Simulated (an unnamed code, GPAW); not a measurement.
# CaTiN2 with GLLB-SC from a Python script

These are simulated results from GPAW 26.7.0, not measurements. The cell began as a measured structure and was relaxed with r2SCAN in plane waves (unnamed code). All runs are without spin polarisation.

It is orthorhombic, Pmmn (No. 59); a = 3.637 Å, b = 3.902 Å, c = 7.530 Å in the conventional setting, 13.36 Å³ an atom. Around Ca lie 5 N at 2.37–2.67 Å; around Ti lie 5 N at 1.83–2.02 Å and 4 Ti at 3.01 Å; around N lie 4 Ti at 2.02 Å; around N lie 1 Ti at 1.83 Å and 5 Ca at 2.37–2.67 Å.

GLLB-SC is a model potential. Its fundamental gap is the Kohn-Sham gap plus a derivative discontinuity, which the script evaluates at the band edges among the listed k points. Its total energy isn't variational and serves nothing here.

The script, run.py:

```python
import json
from ase import Atoms
from gpaw import GPAW, PW, FermiDirac

atoms = Atoms(['Ca', 'Ca', 'Ti', 'Ti', 'N', 'N', 'N', 'N'],
              cell=[[3.63690934, 0.0, 0.0], [0.0, 3.90211579, 0.0], [0.0, 0.0, 7.52974237]],
              scaled_positions=[[0.0, 0.5, 0.849705301], [0.5, 0.0, 0.150294699], [0.0, 0.5, 0.407425658], [0.5, 0.0, 0.592574342], [0.5, 0.5, 0.524228006], [0.0, 0.0, 0.475771994], [0.0, 0.5, 0.16381816], [0.5, 0.0, 0.83618184]],
              pbc=True)
calc = GPAW(mode=PW(400), xc='GLLBSC', kpts={'size': (4, 4, 2), 'gamma': True},
            occupations=FermiDirac(0.02), maxiter=100, legacy_gpaw=True, txt='gpaw.txt')
atoms.calc = calc
res = {'energy': atoms.get_potential_energy(force_consistent=True)}
res['electrons'] = calc.get_number_of_electrons()
res['k'] = calc.get_ibz_k_points().tolist()
res['levels'] = [calc.get_eigenvalues(kpt=i).tolist() for i in range(len(res['k']))]
points = [[0.0, 0.0, 0.0], [0.5, 0.0, 0.0], [0.5, 0.5, 0.0], [0.0, 0.5, 0.0], [0.0, 0.0, 0.5], [0.5, 0.0, 0.5], [0.5, 0.5, 0.5], [0.0, 0.5, 0.5], [0.0, 0.0, -0.002604]]
bands = calc.fixed_density(kpts=points, symmetry='off', nbands=round(res['electrons']) // 2 + 6, convergence={'bands': -2}, txt='bands.txt')
res['points'] = [bands.get_eigenvalues(kpt=i).tolist() for i in range(len(points))]
homo, lumo = bands.get_homo_lumo()
potential = calc.hamiltonian.xc.response.calculate_discontinuity_potential(homo, lumo)
res['discontinuity'] = bands.hamiltonian.xc.response.calculate_discontinuity(potential)
json.dump(res, open('results.json', 'w'))
print('free energy (eV):', round(res['energy'], 5))
```

Command: `python run.py`.

The log gpaw.txt, trimmed of paths, versions and times, then the last line on the terminal. An iter line gives the energy in eV and the logarithms of the changes of orbitals (plane waves alone) and density (c: converged):

```
___ ___ ___ _ _ _
 |   |   |_  | | | |

 | | | | | . | | | |

 |__ |  _|___|_____|  26.7.0
 |___|_|

Input parameters:
  kpts: {gamma: True,
         size: (4, 4, 2)}
  maxiter: 100
  mode: {ecut: 400.0,
         name: pw}
  occupations: {fixmagmom: False,
                name: fermi-dirac,
                width: 0.02}
  xc: GLLBSC

System changes: positions, numbers, cell, pbc, initial_charges, initial_magmoms

Initialize ...

species:
  Ca:
    name:    Calcium
    Z:       20.0
    valence: 10
    core:    10
    charge:  0.0  # [|e|]
    compensation charges:
      type: gauss
      rc: 0.37  # [Å]
      lmax: 2
    cutoffs:
      filter: 2.10  # [Å]
      core: 1.17  # [Å]
    projectors
    | kind |    occ | energy [eV] | rcut [Å] |

    |------|--------|-------------|----------|

    |   3s |  2.000 |     -47.199 |    1.175 |

    |   4s |  2.000 |      -5.401 |    1.175 |

    |   3p |  6.000 |     -27.958 |    1.154 |

    |    p |        |      -0.747 |    1.154 |

    |    d |        |       0.000 |    0.937 |

    Using partial waves for Ca as LCAO basis

  Ti:
    name:    Titanium
    Z:       22.0
    valence: 12
    core:    10
    charge:  0.0  # [|e|]
    compensation charges:
      type: gauss
      rc: 0.38  # [Å]
      lmax: 2
    cutoffs:
      filter: 2.23  # [Å]
      core: 1.02  # [Å]
    projectors
    | kind |    occ | energy [eV] | rcut [Å] |

    |------|--------|-------------|----------|

    |   3s |  2.000 |     -63.580 |    1.270 |

    |   4s |  2.000 |      -5.548 |    1.270 |

    |   3p |  6.000 |     -39.642 |    1.058 |

    |   4p |  0.000 |      -2.267 |    1.058 |

    |   3d |  2.000 |      -4.692 |    1.058 |

    |    d |        |      22.520 |    1.058 |

    Using partial waves for Ti as LCAO basis

  N:
    name:    Nitrogen
    Z:       7.0
    valence: 5
    core:    2
    charge:  0.0  # [|e|]
    compensation charges:
      type: gauss
      rc: 0.18  # [Å]
      lmax: 2
    cutoffs:
      filter: 1.11  # [Å]
      core: 0.96  # [Å]
    projectors
    | kind |    occ | energy [eV] | rcut [Å] |

    |------|--------|-------------|----------|

    |   2s |  2.000 |     -22.351 |    0.603 |

    |   2p |  3.000 |     -10.227 |    0.529 |

    |    s |        |       4.860 |    0.603 |

    |    p |        |      16.985 |    0.529 |

    |    d |        |       0.000 |    0.577 |

    Using partial waves for N as LCAO basis

Reference energy: -89271.758409  # eV

Spin-paired calculation

Convergence criteria:
 Maximum [total energy] change in last 3 cyles: 0.0005 eV / valence electron
 Maximum integral of absolute [dens]ity change: 0.0001 electrons / valence electron
 Maximum integral of absolute [eigenst]ate change: 4e-08 eV^2 / valence electron
 Maximum number of scf [iter]ations: 100
 (Square brackets indicate name in SCF output, whereas a 'c' in
 the SCF output indicates the quantity has converged.)

Symmetries present (total): 4

  ( 1  0  0)  ( 1  0  0)  (-1  0  0)  (-1  0  0)
  ( 0  1  0)  ( 0 -1  0)  ( 0  1  0)  ( 0 -1  0)
  ( 0  0  1)  ( 0  0  1)  ( 0  0  1)  ( 0  0  1)

32 k-points: 4 x 4 x 2 Monkhorst-Pack grid + [1/8,1/8,1/4]
18 k-points in the irreducible part of the Brillouin zone
[... 1 lines left out ...]
   0:     0.00000000    0.00000000    0.00000000          1/32
   1:     0.00000000    0.00000000    0.50000000          1/32
   2:     0.00000000    0.25000000    0.00000000          2/32
   3:     0.00000000    0.25000000    0.50000000          2/32
   4:     0.00000000    0.50000000    0.00000000          1/32
   5:     0.00000000    0.50000000    0.50000000          1/32
   6:     0.25000000    0.00000000    0.00000000          2/32
   7:     0.25000000    0.00000000    0.50000000          2/32
   8:     0.25000000    0.25000000    0.00000000          4/32
   9:     0.25000000    0.25000000    0.50000000          4/32
          ...
  17:     0.50000000    0.50000000    0.50000000          1/32

Wave functions: Plane wave expansion
  Cutoff energy: 400.000 eV
  Number of coefficients (min, max): 1928, 1972
  Pulay-stress correction: 0.000000 eV/Ang^3 (de/decut=0.000000)
  Using FFTW library
  ScaLapack parameters: grid=1x1, blocksize=None
  Wavefunction extrapolation:
    Improved wavefunction reuse through dual PAW basis

Occupation numbers: Fermi-Dirac:
  width: 0.0200  # eV

Eigensolver
   Davidson(niter=2)

Densities:
  Coarse grid: 18*18*35 grid
  Fine grid: 36*36*70 grid
  Total Charge: 0.000000

Density mixing:
  Method: separate
  Backend: msr1
  Linear mixing parameter: 0.05
  old densities: 10
  Width of damping distribution: 1.1
  Damping of long wavelength oscillations: 20

Hamiltonian:
  XC and Coulomb potentials evaluated on a 36*36*70 grid
  Using the GLLBSC Exchange-Correlation functional
  External potential:
    NoExternalPotential

XC parameters: GLLBSC functional being used consists of
  -----------------------------------------------------------------------
  | Weight | Module     | Description                                   |

  -----------------------------------------------------------------------
  |  1.000 | SCREENING  | GGA_X_PBE_SOL with 2 nearest neighbor stencil |

  |  1.000 | RESPONSE   | eps=0.0500 eV                                 |

  |  1.000 | XC         | GGA_C_PBE_SOL with 2 nearest neighbor stencil |

  -----------------------------------------------------------------------

Total number of cores used: 1

Number of atoms: 8
Number of atomic orbitals: 52
Number of bands in calculation: 43
Number of valence electrons: 64
Bands to converge: occupied

... initialized

Initializing position-dependent things.

Density initialized from atomic densities
Creating initial wave functions:
  43 bands from LCAO basis set

   .--------.
  /|        |

 *Ca        |

 | | N      |

 | |        |

 | |  N     |

 |Ti Ti     |

 N |        |

 | |        |

 |N.--------.
 |/  Ca    /
 *--------*
Positions:
   0 Ca     0.000000    1.951058    6.398062    ( 0.0000,  0.0000,  0.0000)
   1 Ca     1.818455    0.000000    1.131680    ( 0.0000,  0.0000,  0.0000)
   2 Ti     0.000000    1.951058    3.067810    ( 0.0000,  0.0000,  0.0000)
   3 Ti     1.818455    0.000000    4.461932    ( 0.0000,  0.0000,  0.0000)
   4 N      1.818455    1.951058    3.947302    ( 0.0000,  0.0000,  0.0000)
   5 N      0.000000    0.000000    3.582441    ( 0.0000,  0.0000,  0.0000)
   6 N      0.000000    1.951058    1.233509    ( 0.0000,  0.0000,  0.0000)
   7 N      1.818455    0.000000    6.296234    ( 0.0000,  0.0000,  0.0000)

Unit cell:
           periodic     x           y           z      points  spacing
  1. axis:    yes    3.636909    0.000000    0.000000    18     0.2021
  2. axis:    yes    0.000000    3.902116    0.000000    18     0.2168
  3. axis:    yes    0.000000    0.000000    7.529742    35     0.2151

  Lengths:   3.636909   3.902116   7.529742
  Angles:   90.000000  90.000000  90.000000

Effective grid spacing dv^(1/3) = 0.2112

iter:   1   -77.978081
iter:   2   -75.902634   -0.68  -0.85
iter:   3   -59.583528   +0.40  -0.86
iter:   4   -59.167611   -0.93  -1.01
iter:   5   -58.872365   -0.90  -1.32
iter:   6   -63.590275   -0.30  -1.56
iter:   7   -57.284287   -0.76  -1.48
iter:   8   -56.384714   -1.06  -1.79
iter:   9   -56.538491   -1.89  -2.16
iter:  10   -56.733283   -2.81  -2.25
iter:  11   -56.709600   -3.32  -2.82
iter:  12   -56.693030   -4.16  -3.07
iter:  13   -56.702980c  -4.84  -3.18
iter:  14   -56.691963c  -4.98  -3.22
iter:  15   -56.688780c  -5.36  -3.49
iter:  16   -56.681498c  -4.90  -3.69
iter:  17   -56.683617c  -5.73  -4.29c
iter:  18   -56.683694c  -6.54  -4.45c
iter:  19   -56.685869c  -6.52  -4.43c
iter:  20   -56.685098c  -7.68c -4.61c

Converged after 20 iterations.

Energy contributions relative to reference atoms: (reference = -89271.758409)

Kinetic:        +46.043034
Potential:      -34.831547
External:        +0.000000
XC:             -66.724791
Entropy (-ST):   -0.000000
Local:           -1.171794
SIC:             +0.000000
--------------------------
Free energy:    -56.685098
Extrapolated:   -56.685098

GLLBSC response reference energy: 5.57573 eV (from HOMO)

Showing only first 2 kpts
 Kpt  Band  Eigenvalues  Occupancy
  0    30      5.49858    2.00000
  0    31      5.57580    2.00000
  0    32      7.03049    0.00000
  0    33      9.13861    0.00000

  1    30      5.38553    2.00000
  1    31      5.46542    2.00000
  1    32      7.03350    0.00000
  1    33      9.25407    0.00000

Fermi level: 6.34439

Gap: 1.455 eV
Transition (v -> c):
  (s=0, k=0, n=31, [0.00, 0.00, 0.00]) -> (s=0, k=0, n=32, [0.00, 0.00, 0.00])
No difference between direct/indirect transitions

free energy (eV): -56.6851
```

The gap in the log is over the mesh alone; results.json adds the listed points. GLLB-SC gives a gap of 1.88 eV (1.455 eV Kohn-Sham over the listed points plus 0.430 eV discontinuity). On the same cell, plane-wave PBE (unnamed code, 8×6×4 k points and the special points) gives a gap of 0.77 eV and r2SCAN a gap of 1.10 eV; on shared hosts these took about 17 and 41 core-seconds on the 8-atom cell. Semilocal gaps usually lie below measured ones.
